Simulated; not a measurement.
**NbSb2: bonding charge in real space**

Aim: see in NbSb2 how the density differs from that of free atoms, which states sit where, how the density follows a moved atom and how compression changes the bonding charge. The geometry is as listed and is not relaxed.

Program: an electronic-structure code. Level of theory: DFT PBE, scalar-relativistic, plane waves, PAW. These are calculated values, not measurements.

## Step 1: The structure to begin with

Symmetry: C2/m, No. 12, monoclinic system. The conventional cell has a = 10.239 Å, b = 3.632 Å, c = 8.333 Å, α = 90.00°, β = 120.07°, γ = 90.00°. Nb (site symmetry m) has 8 Sb at 2.84 to 2.97 Å and 1 Nb at 3.24 Å as nearest neighbours. Sb (site symmetry m) has 3 Sb at 2.71 to 3.06 Å and 3 Nb at 2.84 to 2.85 Å as nearest neighbours. Around Sb (site symmetry m) lie 5 Nb at 2.91 to 2.97 Å and 3 Sb at 3.25 to 3.28 Å.

Structure file:

```cif
data_structure
_symmetry_space_group_name_H-M 'C2/m'
_symmetry_Int_Tables_number 12
_cell_length_a 10.2390
_cell_length_b 3.6319
_cell_length_c 8.3330
_cell_angle_alpha 90.000
_cell_angle_beta 120.070
_cell_angle_gamma 90.000
_cell_volume 268.17
loop_
_atom_site_label
_atom_site_type_symbol
_atom_site_symmetry_multiplicity
_atom_site_Wyckoff_symbol
_atom_site_fract_x
_atom_site_fract_y
_atom_site_fract_z
_atom_site_occupancy
Nb1 Nb 4 i 0.84300 0.00000 0.30400 1
Sb1 Sb 4 i 0.64200 0.50000 0.02700 1
Sb2 Sb 4 i 0.09600 0.50000 0.39300 1
```

The structure comes from the Crystallography Open Database.

## Step 2: Self-consistent density

File input.yaml:

```yaml
crystal:
  lattice:
    - [0.0, -3.6319, 0.0]
    - [-5.1195, -1.81595, 0.0]
    - [-0.9441863841, -1.81595, -7.2114939651]
  atoms:
    - { symbol: Nb, position: [0.843, 0.618, 0.696] }
    - { symbol: Nb, position: [0.157, 0.382, 0.304] }
    - { symbol: Sb, position: [0.142, 0.743, 0.973] }
    - { symbol: Sb, position: [0.858, 0.257, 0.027] }
    - { symbol: Sb, position: [0.596, 0.201, 0.607] }
    - { symbol: Sb, position: [0.404, 0.799, 0.393] }
basis:
  ecutwfc: 420
  fft_grid_basis: typed
kpoints:
  mp_grid: { grid: [10, 10, 10] }
hamiltonian:
  xc: pbe
  pseudopotentials: { kind: paw }
scf:
  occupations: { method: gaussian, width: 0.05 }
output:
  forces: true
  stress: true
  eigenvalues: true
  bader: true
  write_density: true
  volumetric_format: npy
  elf: true
```

Command:

```
> dft run input.yaml --threads 2 --pin off --max-ram 4096MiB --backend cpu --events-out ev --progress --plain --runs-dir out
```

Standard output, shortened:

```text
Warning: RAYON_NUM_THREADS=2 ignored (pool sized by the plan → 2); use --threads N
[...]
Pseudopotentials: kind: paw
Pseudopotential: Nb, paw, valence charge 13, recommended cutoff 420 eV (normal), Nb.paw
Pseudopotential: Sb, paw, valence charge 15, recommended cutoff 420 eV (normal), Sb.paw
Functional definition: PBE
[...]
Crystal: 6 atoms, lattice volume = 134.087 Å³
Basis set: ecut = 420 eV, 2605 PW (Γ), exchange–correlation on 50×80×108 points (8 copies of the dense FFT grid, shifted against one another)
Bands: 52, of which v1, the nominal top of the filled ones, is band 43 counted from 1 (42 counted from 0)
Symmetry: 4 space group operations
Space group: C2/m (ITA 12), of the structure as read, at distance tolerance 5.1e-5 Å
k-points: 282 of 1000
[...]
SCF iter   1: F=—  HF=-35044.000070 eV  |F-HF|=—  |Δ(HF+E_count)|=         —  Δρ=4.82e-3  dr2=2.80e-2  ethr=1.77e-3  ⟨swp⟩=7.1  Hψ=59111  notcnv=0  defer=32
[...]
SCF iter   7: F=-35044.001896 eV  HF=-35044.001896 eV  |F-HF|=1.60e-8  |Δ(HF+E_count)|=   1.17e-8  Δρ=3.35e-6  dr2=3.20e-8  ethr=1.16e-10  ⟨swp⟩=10.0  Hψ=56943  notcnv=0
[...]
SCF converged after 7 iterations
Free energy (F): -35044.001896 eV
[...]
E sigma→0 (E₀):  -35044.001261 eV
Entropy (-TS):   -0.001270 eV (-0.212 meV/atom)
Fermi energy:    14.243193 eV
[...]
--- Forces (eV/Å), atoms counted from 1 ---
  atom   1  Nb     0.19884698     0.00000000     0.46589060
  atom   2  Nb    -0.19884698    -0.00000000    -0.46589060
  atom   3  Sb     0.49912149    -0.00000000     0.47250210
  atom   4  Sb    -0.49912149     0.00000000    -0.47250210
  atom   5  Sb     0.02933251    -0.00000000    -0.28946987
  atom   6  Sb    -0.02933251     0.00000000     0.28946987
[...]
--- Stress (GPa, compression-positive) ---
        5.046190       0.000000      -0.765266
        0.000000       2.303723      -0.000000
       -0.765266      -0.000000       4.008778
  P = ⅓ Tr σ = 3.7862 GPa (37.862 kbar)
--- Band table (eV; the first three rows and the last of 282) ---
[...]
--- Bader charges: 6 sites ---
  site symbol  charge [e]  shift [e]
     0     Nb      0.8223     0.0000
     1     Nb      0.8222     0.0000
     2     Sb     -0.2959     0.0000
     3     Sb     -0.2959     0.0000
     4     Sb     -0.5263     0.0000
     5     Sb     -0.5263     0.0000
  estimated error of the sums over rays = 9.1e-4 e
```

Wall time 80 s (2 threads of Intel Xeon at 2.70GHz, shared host); peak memory 1.4 GiB.

## Step 3: The fields of the base run

The maps below are laid out on this run's own conventional cell (a, b, c = 10.239, 3.632, 8.333 Å).

Density in a lattice plane of the grid's cell (edges 10.24 and 8.33 Å, at 0.000 of the third edge), which holds Nb and Sb.

Values in e/Å³, 10 rows by 12 columns:
```
 0.27  0.75  0.45  0.21  0.16  0.07  0.05  0.07  0.10  0.59  4.87  0.50
 0.11  0.26  1.49  0.93  0.14  0.14  0.17  0.12  0.14  0.31  0.22  0.07
 0.13  1.85  4.54  0.81  0.34  1.75  0.75  0.19  0.15  0.11  0.06  0.07
 0.21  1.77  1.32  0.26  2.07 18.40  0.52  0.18  0.22  0.12  0.08  0.15
 0.20  0.21  0.14  0.20  0.99  0.61  0.19  0.61  0.99  0.20  0.14  0.21
 0.21  0.15  0.08  0.12  0.22  0.18  0.52 18.40  2.07  0.26  1.32  1.77
 0.13  0.07  0.06  0.11  0.15  0.19  0.75  1.75  0.34  0.81  4.54  1.85
 0.11  0.07  0.22  0.31  0.14  0.12  0.17  0.14  0.14  0.93  1.49  0.26
 0.27  0.50  4.87  0.59  0.10  0.07  0.05  0.07  0.16  0.21  0.45  0.75
 0.46  5.17  8.76  0.28  0.12  0.09  0.05  0.09  0.12  0.28  8.76  5.17
```
Columns run along the first of these edges and rows up along the second, over one cell in 12 and 10 even steps from the bottom left corner. Atoms in the plane (fractional): Nb at (0.84, 0.30), Nb at (0.16, 0.70), Sb at (0.14, 0.03), Sb at (0.86, 0.97), Sb at (0.60, 0.39), Sb at (0.40, 0.61).

ELF in the same plane.

Ten even steps from '0' (0.00) to '9' (0.74):
```
742246434420001113410036
566863234311001125533454
366456422344443247766411
223989725865576446652001
218739468422466444310012
239995484000454576310134
324312652003435776311355
432222444344244344422223
355311367753430025621342
243101367545400048459993
221001344466422486493781
210025664467556852798932
311466774234444322465466
545433552110011343236866
763001431110002443464224
941003422221012222430014
```
Columns run along the first of these edges and rows up along the second, over one cell in 24 and 16 even steps from the bottom left corner. Atoms in the plane (fractional): Nb at (0.84, 0.30), Nb at (0.16, 0.70), Sb at (0.14, 0.03), Sb at (0.86, 0.97), Sb at (0.60, 0.39), Sb at (0.40, 0.61).

Both are smooth fields of the valence electrons: close to the nuclei they are not physical.

Maxima of ELF outside the ion cores: 0.71 on the Sb–Nb line, 1.4 Å from Sb; 0.67 on the Sb–Sb line, 1.4 Å from Sb; 0.63 beside Sb, off the lines to its neighbours, 1.4 Å from Sb.

The reference for the deformation density is the superposition of neutral spherical atoms (taken from a run stopped after its first cycle, not shown).

Deformation density: the crystal less neutral atoms. These are valence pseudo-densities (PAW): inside the atomic spheres they are not the true ones.

Deformation density in a lattice plane of the grid's cell (edges 5.43 and 7.50 Å, at 0.142 of the third edge), which holds Nb and Sb.

Ten even steps from '0' (-120.70 × 10⁻³ e/Å³) to '9' (89.94 × 10⁻³ e/Å³):
```
765444455533588546
665455555555444435
455556666667765444
445556665567887554
444556665435676655
444556665422456655
444556776433456655
445567777545677665
555567787666788655
555566777777877555
566543345678765444
677630012467764335
677523664136765445
676511525114665445
566532543224665545
556665400467766555
556788755799876555
555678877899765555
654456666665444457
865444555543598457
```
Columns run along the first of these edges and rows up along the second, over one cell in 18 and 20 even steps from the bottom left corner. Atoms in the plane (fractional): Nb at (0.38, 0.30), Sb at (0.74, 0.97).

*Describe the bonding charge.*

Sb–Sb (2.71 Å): Δρ is +0.1 e/Å³ at the midpoint, where it peaks: charge gathers in the bond, as in covalent bonding.
Nb–Sb (2.84 Å): Δρ is +0.09 e/Å³ at the midpoint, where it peaks: covalent bond charge.
Nb–Sb (2.91 Å): Δρ is +0.06 e/Å³ at the midpoint.
Outside the cores the largest gain is 0.1 e/Å³, 1.4 Å from an Sb nucleus, and the largest loss 0.08 e/Å³, at the edge of the Nb core regions.
The rearranged charge, half the integral of |Δρ|, is about 0.27 e an atom.
Bader charges: Nb +0.82 and Sb −0.53 to −0.30 e.

## Step 4: Densities by energy window

The windows are set from the levels of the base run, in eV from its Fermi level.

input.yaml, as its differences from that of step 2:

```diff
@@ -22,9 +22,27 @@
   occupations: { method: gaussian, width: 0.05 }
+  n_extra_bands: 6
 output:
   forces: true
-  stress: true
+  stress: false
   eigenvalues: true
-  bader: true
-  write_density: true
+  bader: false
+  write_density: false
   volumetric_format: npy
-  elf: true
+  band_densities:
+    - { e_range: [-0.25, 0.25] }
+    - { e_range: [-1.2, 0.0] }
+    - { e_range: [0.0, 1.2] }
+    - { e_range: [-5.86, -3.89] }
+    - { e_range: [-3.89, -1.95] }
+    - { e_range: [-12.51, -7.15] }
+  dos:
+    e_range: [-30, 8]
+    de: 0.02
+    method: { smearing: { sigma: 0.03, scheme: gaussian } }
+    projected: { site_lists: { Nb: [Nb], Sb: [Sb] } }
+checkpoint:
+  read: start.run
+  write: ck
+  compress: false
+  write_wavefunctions: false
+  write_every: 100000
```

Command:

```
> dft run input.yaml --threads 2 --pin off --max-ram 4096MiB --backend cpu --events-out ev --progress --plain --runs-dir out
```

Standard output, shortened:

```text
Warning: RAYON_NUM_THREADS=2 ignored (pool sized by the plan → 2); use --threads N
scf.n_extra_bands = 6 over 43 filled bands (N_el = 86.0): the run solves 49 bands
[...]
[... 4 set-up lines as earlier in the session ...]
[...]
Crystal: 6 atoms, lattice volume = 134.087 Å³
Basis set: ecut = 420 eV, 2605 PW (Γ), exchange–correlation on 50×80×108 points (8 copies of the dense FFT grid, shifted against one another)
Bands: 49, of which v1, the nominal top of the filled ones, is band 43 counted from 1 (42 counted from 0)
[... 2 set-up lines as earlier in the session ...]
k-points: 282 of 1000
[...]
  atom   1  Nb     0.19885206     0.00000000     0.46591058
  atom   2  Nb    -0.19885206    -0.00000000    -0.46591058
  atom   3  Sb     0.49911946    -0.00000000     0.47250018
  atom   4  Sb    -0.49911946     0.00000000    -0.47250018
  atom   5  Sb     0.02933245    -0.00000000    -0.28947354
  atom   6  Sb    -0.02933245     0.00000000     0.28947354
[...]
--- Band table (eV; the first three rows and the last of 282) ---
[...]
--- Band densities, each state counted as filled ---
  window                                       electrons  max residual (eV)  cut levels
  e_range: [-0.25, 0.25]                        0.450000             4.9e-4           0
  e_range: [-1.2, 0]                            4.162000             2.3e-6           0
  e_range: [0, 1.2]                             3.110000             1.8e-6           0
  e_range: [-5.86, -3.89]                       4.834000             2.4e-6           0
  e_range: [-3.89, -1.95]                       7.464000             2.3e-6           0
  e_range: [-12.51, -7.15]                      8.000000             2.3e-6           0
```

Wall time 73 s (2 threads of Intel Xeon at 2.70GHz, shared host); peak memory 1.6 GiB.

| window (eV from the Fermi level) | what it holds | electrons a cell | main Löwdin character |
| --- | --- | --- | --- |
| −12.5 to −7.2 eV | a separate group of bands | 8.00 | Sb 5s (70 %), Sb 5p (15 %) and Nb 4d (10 %) |
| −5.9 to −3.9 eV | the lower third of the occupied valence band | 4.83 | Sb 5p (70 %) and Nb 4d (20 %) |
| −3.9 to −1.9 eV | the middle third of the occupied valence band | 7.46 | Sb 5p (60 %) and Nb 4d (30 %) |
| −1.2 to 0.0 eV | the filled states just under the Fermi level | 4.16 | Nb 4d (55 %) and Sb 5p (40 %) |
| −0.25 to +0.25 eV | the states at the Fermi level | 0.45 | Nb 4d (70 %) and Sb 5p (25 %) |
| 0.0 to +1.2 eV | the empty states just over the Fermi level | 3.11 | Nb 4d (70 %) and Sb 5p (20 %) |

Density of the states at the Fermi level, scaled to one electron a cell, in a lattice plane of the grid's cell (edges 5.43 and 7.50 Å, at 0.142 of the third edge), which holds Nb and Sb.

Ten even steps from ' ' (0.28 × 10⁻³ per Å³) to '@' (74.29 × 10⁻³ per Å³):
```
                          ....      
                                    
                                    
                ....                
            ....::::....            
            ..::--==::....          
            ..::--==--......        
                ..::..........      
                        ......      
                          ......    
        ..::....            ..      
      ..::==++::::::....            
      ..--++**++**##--......        
      ::++@@%%######==::..          
      ..==##**++**==::..            
      ....::::--++==..              
        ........::::..              
      ......    ......              
    ........                        
      ....                ..        
```
Columns run along the first of these edges and rows up along the second, over one cell in 18 and 20 even steps from the bottom left corner. Atoms in the plane (fractional): Nb at (0.38, 0.30), Sb at (0.74, 0.97).

Löwdin projections on the PAW files' atomic orbitals give Nb 4d (70 %) and Sb 5p (25 %). In space (atomic cells sized by Bader volumes) the density divides as Nb about 60 % and Sb about 40 %. 

## Step 5: Moving Sb6 by 0.10 Å

The shift is (0.000, 0.000, 0.100) Å; all periodic copies of the atom move with it.

input.yaml, as its differences from that of step 2:

```diff
@@ -11,3 +11,3 @@
     - { symbol: Sb, position: [0.596, 0.201, 0.607] }
-    - { symbol: Sb, position: [0.404, 0.799, 0.393] }
+    - { symbol: Sb, position: [0.4096546576, 0.801557437, 0.3791332478] }
 basis:
@@ -29,2 +29 @@
   volumetric_format: npy
-  elf: true
```

Command:

```
> dft run input.yaml --threads 2 --pin off --max-ram 4096MiB --backend cpu --events-out ev --progress --plain --runs-dir out
```

Standard output, shortened:

```text
Warning: RAYON_NUM_THREADS=2 ignored (pool sized by the plan → 2); use --threads N
[...]
[... 4 set-up lines as earlier in the session ...]
[...]
Crystal: 6 atoms, lattice volume = 134.087 Å³
Basis set: ecut = 420 eV, 2605 PW (Γ), exchange–correlation on 50×80×108 points (8 copies of the dense FFT grid, shifted against one another)
Bands: 52, of which v1, the nominal top of the filled ones, is band 43 counted from 1 (42 counted from 0)
Symmetry: 2 space group operations
Space group: Cm (ITA 8), of the structure as read, at distance tolerance 5.1e-5 Å
k-points: 282 of 1000 (time reversal used)
[...]
Entropy (-TS):   -0.001136 eV (-0.189 meV/atom)
Fermi energy:    14.260011 eV
[...]
--- Forces (eV/Å), atoms counted from 1 ---
  atom   1  Nb     0.08071735     0.00000000     0.81687181
  atom   2  Nb    -0.17057614    -0.00000000    -0.35601001
  atom   3  Sb     0.53818787    -0.00000000     0.58365064
  atom   4  Sb    -0.55342609     0.00000000    -0.39497913
  atom   5  Sb     0.01907450    -0.00000000    -0.22442923
  atom   6  Sb     0.08602498     0.00000000    -0.42510219
[...]
--- Stress (GPa, compression-positive) ---
        4.932071       0.000000      -0.527547
        0.000000       2.019359      -0.000000
       -0.527546      -0.000000       3.178282
  P = ⅓ Tr σ = 3.3766 GPa (33.766 kbar)
--- Band table (eV; the first three rows and the last of 282) ---
[...]
--- Bader charges: 6 sites ---
  site symbol  charge [e]  shift [e]
     0     Nb      0.8261     0.0000
     1     Nb      0.8159     0.0000
     2     Sb     -0.2958     0.0000
     3     Sb     -0.2927     0.0000
     4     Sb     -0.5388     0.0000
     5     Sb     -0.5148     0.0000
  estimated error of the sums over rays = 9.0e-4 e
```

Run time: 86 s. Hardware: 2 threads of Intel Xeon at 2.70GHz, shared host; peak memory 1.4 GiB.

Change of the density less the rigid motion of the neutral atom's own density.

About 0.07 e is rearranged in the cell. The largest gain outside the cores, 0.01 e/Å³, lies at the edge of the Sb core regions, and the largest loss, 0.01 e/Å³, 1.2 Å from a Nb nucleus.

The force on it changes by 0.71 eV/Å along the move, against it: a stiffness of about 7.1 eV/Å² for this sublattice shift.

(Part 1 of 2 ends here.)
